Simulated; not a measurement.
This script for a formation energy from the elements of PbF2 and its elements with the program, Python API holds a mistake.

`pbf2.py`:
```python
"""Is PbF2 bound against its elements, after relaxing atoms and volume at fixed cell shape."""

from collections import Counter
import warnings

import dft as az
import numpy as np

PHASES = {
    "PbF2": (
        [[0.0, 2.96366, 2.96366], [2.96366, 0.0, 2.96366], [2.96366, 2.96366, 0.0]],
        [
            ("Pb", [0.0, 0.0, 0.0]),
            ("F", [0.25, 0.25, 0.25]),
            ("F", [0.75, 0.75, 0.75]),
        ],
    ),
    "Pb": (
        [[0.0, 2.47502, 2.47502], [2.47502, 0.0, 2.47502], [2.47502, 2.47502, 0.0]],
        [
            ("Pb", [0.0, 0.0, 0.0]),
        ],
    ),
    "F2": (
        [[9.0, 0.0, 0.0], [0.0, 9.5, 0.0], [0.0, 0.0, 10.0]],
        [
            ("F", [0.5, 0.5, 0.429]),
            ("F", [0.5, 0.5, 0.571]),
        ],
    ),
}


def build(vectors, sites):
    crystal = az.Crystal(lattice=az.Lattice.of(vectors))
    for symbol, position in sites:
        crystal = crystal.atom(symbol, position)
    return crystal

GASES = {"F2"}


def compute(name, crystal):
    calc = (
        crystal.calculation()
        .functional("pbe")
        .basis(420)
        .kpoints(spacing=0.16)
        .occupations("fermi_dirac", width=0.05)
        .pseudopotentials("gth")
        .stress()
    )
    if name in GASES:
        return calc.kpoints(1, 1, 1).relax(force_tolerance=0.02, max_steps=30).run()
    calc = calc.relax(force_tolerance=0.02, max_steps=30, fix_cell=["shape"])
    return calc.run()


def counts(outcome):
    return Counter(site.symbol for site in outcome.lattice.sites)

def formation_energy(outcome, mu):
    n = counts(outcome)
    return (outcome.report["energy_sigma0_ev"] - sum(k * mu[element] for element, k in n.items())) / sum(n.values())


def volume_per_atom(outcome):
    return abs(np.linalg.det(outcome.lattice.cell_ang)) / len(outcome.lattice.sites)

warnings.simplefilter("ignore", az.DeckWarning)

phases = {name: build(*cell) for name, cell in PHASES.items()}

done = {name: compute(name, crystal) for name, crystal in phases.items()}

# chemical potentials of the elements at zero temperature
references = {"Pb": "Pb", "F": "F2"}
mu = {element: done[name].report["energy_sigma0_ev"] / len(done[name].lattice.sites) for element, name in references.items()}

target = done["PbF2"]
heat = formation_energy(target, mu)
n = counts(target)
print("cell content:", dict(n), " volume", round(volume_per_atom(target), 3), "A^3/atom")
print("formation energy", round(heat, 4), "eV/atom,", round(heat * sum(n.values()), 4), "eV per cell")
print("bound against the elements" if heat < 0 else "unbound against the elements")
# no correction for the overbinding of the gas molecule is applied
```

```console
$ python pbf2.py
Traceback (most recent call last):
  File "pbf2.py", line 74, in <module>
    done = {name: compute(name, crystal) for name, crystal in phases.items()}
                  ~~~~~~~^^^^^^^^^^^^^^^
  File "pbf2.py", line 50, in compute
    .pseudopotentials("gth")
     ~~~~~~~~~~~~~~~~^^^^^^^
  ...
dft.errors.InputError: .pseudopotentials('gth'): not one of nc, nc_fr, paw, paw_fr, all_electron  [hamiltonian.pseudopotentials.kind]
```
(Library frames cut from the traceback.)

Find the fault and give the corrected script.

The fault: that kind of potential isn't served. The correction:

```diff
--- before
+++ after
@@ -49,3 +49,2 @@
         .occupations("fermi_dirac", width=0.05)
-        .pseudopotentials("gth")
         .stress()
```

With that change:

```console
$ python pbf2.py
cell content: {<Element.PB: 'Pb'>: 1, <Element.F: 'F'>: 2}  volume 17.999 A^3/atom
formation energy -2.369 eV/atom, -7.1069 eV per cell
bound against the elements
```

For the metals among these phases the mesh is modest: differences between phases can be off by up to 40 meV an atom. The program warned that this SCF threshold is loose for forces or stresses. Atoms and volume are relaxed with the cell's shape held, which in cells of lower than cubic symmetry can hide stresses and shift volumes. Of the deposited cell: the entry's cell lengths or inner coordinates differ somewhat from later room-temperature determinations. Spin-orbit coupling, which matters for elements this heavy, is left out. The cells come from databases of deposited and of computed structures, and not all need be stable phases. The compound is the structure given, not necessarily its lowest; energies are at zero temperature, with no correction for gases. A semilocal functional's error on such energies is often 0.05 to 0.1 eV an atom, and 0.1 to 0.3 eV against gases such as O2 or F2. The script silences the warnings on its input, which a real study should read. Timing: 28 s on 1 thread of Arm Neoverse V2, on a shared host, peak memory 0.66 GiB.
